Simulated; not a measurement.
# CH₅ClMoN₂O: a spread of methods and bases

Aim: run CH₅ClMoN₂O under a spread of inputs, and see what each costs and gives.

Computed with an electronic-structure code, Gaussian basis. Level: the settings change from run to run.

## Step 1: The relaxed structure

An earlier PBE0-D4 in a triple-zeta def2 set relaxation fixed the geometry. Mo takes a core potential in def2 sets; no spin-orbit term is included.

SMILES `C[O][Mo](=[NH])(=[NH])[Cl]`, 11 atoms, charge 0, spin multiplicity 1.

Atoms are counted from 1 here; the program's logs count them from 0.

Bond lengths: C1–O2 1.404 Å, C1–H7 1.094 Å, C1–H8 1.094 Å, C1–H9 1.093 Å, O2–Mo3 1.860 Å, Mo3–N4 1.719 Å, Mo3–N5 1.723 Å, Mo3–Cl6 2.286 Å, N4–H10 1.010 Å, N5–H11 1.012 Å. Angles: O2–C1–H7 109.5°, O2–C1–H8 111.6°, O2–C1–H9 108.7°, H7–C1–H8 109.3°, H7–C1–H9 108.7°, H8–C1–H9 109.0°, C1–O2–Mo3 133.8°, O2–Mo3–N4 108.7°, O2–Mo3–N5 108.3°, O2–Mo3–Cl6 113.1°, N4–Mo3–N5 109.8°, N4–Mo3–Cl6 108.6°, N5–Mo3–Cl6 108.2°, Mo3–N4–H10 157.1°, Mo3–N5–H11 150.7°.

## Step 2: HF/def2-mTZVP

Options: charge -1, multiplicity 2.

in.yaml

```yaml
crystal:
  periodic: [false, false, false]
  atoms:
    - {symbol: C, position_ang: [-0.318152, -1.403203, 1.408997]}
    - {symbol: O, position_ang: [0.342347, -0.218452, 1.046738]}
    - {symbol: Mo, position_ang: [0.160806, 0.977257, -0.365808]}
    - {symbol: N, position_ang: [1.699926, 1.201143, -1.098588]}
    - {symbol: N, position_ang: [-0.937982, 0.302785, -1.509088]}
    - {symbol: Cl, position_ang: [-0.643173, 3.016741, 0.282276]}
    - {symbol: H, position_ang: [0.360499, -2.252418, 1.285643]}
    - {symbol: H, position_ang: [-1.214083, -1.565676, 0.802336]}
    - {symbol: H, position_ang: [-0.607618, -1.335332, 2.461247]}
    - {symbol: H, position_ang: [2.381939, 1.218982, -1.843491]}
    - {symbol: H, position_ang: [-1.159109, 0.001271, -2.449564]}
basis:
  gaussian: {orbitals: def2-mTZVP}
total_charge: -1
magnetization: {spin_polarized: true, initial_magnetization: 1}
hamiltonian: {xc: {name: HF}}
output: {forces: true}
```

Run with:

```
$ dft run in.yaml --threads 4 --pin off --events-out ev --progress --plain --max-ram 11315MiB
```

Standard output, cut to the lines that bear on the results:

```text
Functional definition: HF
  name "HF"
  cite "Fock, Z. Phys. 61, 126 (1930) doi:10.1007/BF01340294"
  parent pbe
[...]
1442 factors; integrals over basis functions are off by at most 9.9e-4 eV
[...]
mean field -20453.70656174 eV, -751.6598521236 hartree, gradient 2.3e-5 eV, S^2 0.925309; 3 other end points of the search recorded, 0 dependent functions left out
[...]
reference -20453.70656174 eV, -751.6598521236 hartree; 33, 32 occupied and 118, 119 virtual orbitals, 1442 factors
Total energy: -20453.70656174 eV, -751.6598521236 hartree
Atom 0 at    -0.318152    -1.403203     1.408997 Å, force     0.643141     1.111239    -0.304346 eV/Å
Atom 1 at     0.342347    -0.218452     1.046738 Å, force    -0.414898    -3.127740     3.645343 eV/Å
Atom 2 at     0.160806     0.977257    -0.365808 Å, force     0.541291     0.493540    -2.609859 eV/Å
Atom 3 at     1.699926     1.201143    -1.098588 Å, force     3.711047     0.681663    -1.045410 eV/Å
Atom 4 at    -0.937982     0.302785    -1.509088 Å, force    -3.104452    -1.660799    -2.104451 eV/Å
Atom 5 at    -0.643173     3.016741     0.282276 Å, force    -1.068716     2.522172     1.238667 eV/Å
Atom 6 at     0.360499    -2.252418     1.285643 Å, force    -0.252258    -0.002393     0.051001 eV/Å
Atom 7 at    -1.214083    -1.565676     0.802336 Å, force     0.238114    -0.068833     0.197069 eV/Å
Atom 8 at    -0.607618    -1.335332     2.461247 Å, force    -0.045285    -0.224626    -0.155872 eV/Å
Atom 9 at     2.381939     1.218982    -1.843491 Å, force    -0.486714     0.006927     0.482846 eV/Å
Atom 10 at    -1.159109     0.001271    -2.449564 Å, force     0.238731     0.268850     0.605010 eV/Å
Dipole moment:    -0.009321    -0.585095    -0.203571 e Å
```

It took 18 s on 4 threads of Arm Neoverse V2, shared host; peak memory 0.57 GiB.

Largest force 4.821 eV/Å, ⟨S²⟩ 0.925. The spin excess of 0.18 shows a contaminated determinant.

## Step 3: SVWN5/def2-TZVP

Set apart from the defaults: atoms shaken by 0.08 Å.

in.yaml

```yaml
crystal:
  periodic: [false, false, false]
  atoms:
    - {symbol: C, position_ang: [-0.284422, -1.452070, 1.510374]}
    - {symbol: O, position_ang: [0.460686, -0.273426, 1.057277]}
    - {symbol: Mo, position_ang: [0.094143, 0.976782, -0.422207]}
    - {symbol: N, position_ang: [1.669743, 1.194106, -1.076716]}
    - {symbol: N, position_ang: [-0.947739, 0.360029, -1.522726]}
    - {symbol: Cl, position_ang: [-0.627165, 3.099493, 0.144741]}
    - {symbol: H, position_ang: [0.437828, -2.248271, 1.167638]}
    - {symbol: H, position_ang: [-1.234893, -1.636653, 0.865916]}
    - {symbol: H, position_ang: [-0.720496, -1.452748, 2.473087]}
    - {symbol: H, position_ang: [2.378356, 1.258362, -1.940109]}
    - {symbol: H, position_ang: [-1.160968, 0.082886, -2.463989]}
basis:
  gaussian: {orbitals: def2-TZVP}
hamiltonian: {xc: {name: SVWN5}}
```

Launched as before.

Standard output:

```text
Functional definition: SVWN5
  name "SVWN5"
  cite "Dirac, Proc. Camb. Phil. Soc. 26, 376 (1930) doi:10.1017/S0305004100016108"
  cite "Slater, Phys. Rev. 81, 385 (1951) doi:10.1103/PhysRev.81.385"
  cite "Vosko, Wilk & Nusair, Can. J. Phys. 58, 1200 (1980) doi:10.1139/p80-159"
  exchange = slater_x
  correlation = vwn5_c
1425 factors; their error is unknown
mean field evaluation 1: about -20408.1532 eV, gradient 1.3e2 eV
mean field evaluation 2: about -20137.1811 eV, gradient 3.5e2 eV
mean field evaluation 4: about -20429.9880 eV, gradient 6.2e1 eV
mean field evaluation 8: about -20437.9048 eV, gradient 2.1e0 eV
mean field evaluation 16: about -20437.8884 eV, gradient 1.3e-2 eV
mean field -20437.88837594 eV, -751.0785445174 hartree, gradient 6.4e-5 eV, S^2 0.000000; 0 other end points of the search recorded, 0 dependent functions left out
reference -20437.88844070 eV, -751.0785468973 hartree; 32, 32 occupied and 199, 199 virtual orbitals, 1425 factors
Total energy: -20437.88844070 eV, -751.0785468973 hartree
```

Wall time 1.3 s (4 threads of Arm Neoverse V2, shared host).

## Step 4: revPBE0/def2-mTZVPP

This run has D4 dispersion.

in.yaml

```yaml
crystal:
  periodic: [false, false, false]
  atoms:
    - {symbol: C, position_ang: [-0.318152, -1.403203, 1.408997]}
    - {symbol: O, position_ang: [0.342347, -0.218452, 1.046738]}
    - {symbol: Mo, position_ang: [0.160806, 0.977257, -0.365808]}
    - {symbol: N, position_ang: [1.699926, 1.201143, -1.098588]}
    - {symbol: N, position_ang: [-0.937982, 0.302785, -1.509088]}
    - {symbol: Cl, position_ang: [-0.643173, 3.016741, 0.282276]}
    - {symbol: H, position_ang: [0.360499, -2.252418, 1.285643]}
    - {symbol: H, position_ang: [-1.214083, -1.565676, 0.802336]}
    - {symbol: H, position_ang: [-0.607618, -1.335332, 2.461247]}
    - {symbol: H, position_ang: [2.381939, 1.218982, -1.843491]}
    - {symbol: H, position_ang: [-1.159109, 0.001271, -2.449564]}
basis:
  gaussian: {orbitals: def2-mTZVPP}
hamiltonian: {xc: {name: revPBE0}, dispersion: d4}
output: {forces: true}
```

Launched as before.

Standard output, cut to the lines that bear on the results:

```text
Functional definition: revPBE0
  name "revPBE0"
  cite "Zhang & Yang, Phys. Rev. Lett. 80, 890 (1998) doi:10.1103/PhysRevLett.80.890"
  cite "Adamo & Barone, J. Chem. Phys. 110, 6158 (1999) doi:10.1063/1.478522"
  cite "Perdew, Burke & Ernzerhof, Phys. Rev. Lett. 77, 3865 (1996) doi:10.1103/PhysRevLett.77.3865"
[...]
1582 factors; their error is unknown
[...]
mean field -20524.35972557 eV, -754.2563080039 hartree, gradient 2.3e-5 eV, S^2 0.000000; 0 other end points of the search recorded, 0 dependent functions left out
[...]
reference -20524.35978885 eV, -754.2563103294 hartree; 32, 32 occupied and 144, 144 virtual orbitals, 1582 factors
Total energy: -20525.08326716 eV, -754.2828976671 hartree
Atom 0 at    -0.318152    -1.403203     1.408997 Å, force    -0.090040    -0.114228    -0.000415 eV/Å
Atom 1 at     0.342347    -0.218452     1.046738 Å, force     0.214404    -0.231664     0.437500 eV/Å
Atom 2 at     0.160806     0.977257    -0.365808 Å, force    -0.193360     0.216527     0.186600 eV/Å
Atom 3 at     1.699926     1.201143    -1.098588 Å, force     0.773802     0.120773    -0.211642 eV/Å
Atom 4 at    -0.937982     0.302785    -1.509088 Å, force    -0.566484    -0.299918    -0.428468 eV/Å
Atom 5 at    -0.643173     3.016741     0.282276 Å, force    -0.136855     0.357646     0.099328 eV/Å
Atom 6 at     0.360499    -2.252418     1.285643 Å, force     0.023403    -0.037410    -0.007311 eV/Å
Atom 7 at    -1.214083    -1.565676     0.802336 Å, force    -0.030427    -0.008043    -0.016312 eV/Å
Atom 8 at    -0.607618    -1.335332     2.461247 Å, force    -0.010967     0.007077     0.039258 eV/Å
Atom 9 at     2.381939     1.218982    -1.843491 Å, force    -0.063810    -0.024116    -0.065434 eV/Å
Atom 10 at    -1.159109     0.001271    -2.449564 Å, force     0.080334     0.013355    -0.033104 eV/Å
Dipole moment:     0.055362    -0.646726    -0.334333 e Å
```

Wall time 3.5 s (4 threads of Arm Neoverse V2, shared host).

Largest force 0.811 eV/Å, dipole 3.51 D.

## Step 5: RPBE/STO-3G

Set apart from the defaults: unrestricted orbitals, atoms shaken by 0.15 Å.

in.yaml

```yaml
crystal:
  periodic: [false, false, false]
  atoms:
    - {symbol: C, position_ang: [-0.318168, -1.608883, 1.249238]}
    - {symbol: O, position_ang: [0.338519, -0.102513, 0.775873]}
    - {symbol: Mo, position_ang: [0.233275, 1.110415, -0.186545]}
    - {symbol: N, position_ang: [1.787643, 1.326791, -1.141326]}
    - {symbol: N, position_ang: [-1.116567, 0.276364, -1.552103]}
    - {symbol: Cl, position_ang: [-0.666915, 3.195033, 0.265791]}
    - {symbol: H, position_ang: [0.610964, -2.414594, 1.342135]}
    - {symbol: H, position_ang: [-1.004524, -1.586265, 0.986164]}
    - {symbol: H, position_ang: [-0.486482, -1.486848, 2.358744]}
    - {symbol: H, position_ang: [2.462541, 1.188021, -2.100016]}
    - {symbol: H, position_ang: [-1.190604, -0.232101, -2.084314]}
basis:
  gaussian: {orbitals: STO-3G}
magnetization: {spin_polarized: true, initial_magnetization: 0}
hamiltonian: {xc: {name: RPBE}}
output: {forces: true}
```

The command is unchanged.

Standard output, cut to the lines that bear on the results:

```text
Functional definition: RPBE
  name "RPBE"
  cite "Hammer, Hansen & Nørskov, Phys. Rev. B 59, 7413 (1999) doi:10.1103/PhysRevB.59.7413"
  cite "Perdew, Burke & Ernzerhof, Phys. Rev. Lett. 77, 3865 (1996) doi:10.1103/PhysRevLett.77.3865"
[...]
784 factors; integrals over basis functions are off by at most 5.2e-4 eV
[...]
mean field -125587.25978852 eV, -4615.2466711262 hartree, gradient 1.3e-5 eV, S^2 0.218260; 9 other end points of the search recorded, 0 dependent functions left out
[...]
reference -125587.25981867 eV, -4615.2466722340 hartree; 46, 46 occupied and 15, 15 virtual orbitals, 784 factors
Total energy: -125587.25981867 eV, -4615.2466722340 hartree
Atom 0 at    -0.318168    -1.608883     1.249238 Å, force    45.202310    -0.581699    19.967684 eV/Å
Atom 1 at     0.338519    -0.102513     0.775873 Å, force     0.611339   -14.822588    11.794788 eV/Å
Atom 2 at     0.233275     1.110415    -0.186545 Å, force    -2.021256    10.967494   -20.086509 eV/Å
Atom 3 at     1.787643     1.326791    -1.141326 Å, force    -2.377073    -1.064584     0.388312 eV/Å
Atom 4 at    -1.116567     0.276364    -1.552103 Å, force     8.078950    31.398064    34.373403 eV/Å
Atom 5 at    -0.666915     3.195033     0.265791 Å, force     0.176744    -0.283384     0.502425 eV/Å
Atom 6 at     0.610964    -2.414594     1.342135 Å, force    -3.199651     1.864435    -1.817127 eV/Å
Atom 7 at    -1.004524    -1.586265     0.986164 Å, force   -41.279255    -0.194936   -18.191173 eV/Å
Atom 8 at    -0.486482    -1.486848     2.358744 Å, force     0.194315     0.561507    -0.262991 eV/Å
Atom 9 at     2.462541     1.188021    -2.100016 Å, force    -1.832828     0.276040     2.812914 eV/Å
Atom 10 at    -1.190604    -0.232101    -2.084314 Å, force    -3.553596   -28.120349   -29.481726 eV/Å
Dipole moment:     0.347519    -1.127196     0.322330 e Å
```

Run time: 4 s. Hardware: 4 threads of Arm Neoverse V2, shared host.

Largest force 49.420 eV/Å, dipole 5.87 D, ⟨S²⟩ 0.218. The spin excess of 0.22 shows a contaminated determinant.

[end of part 1 of 2]
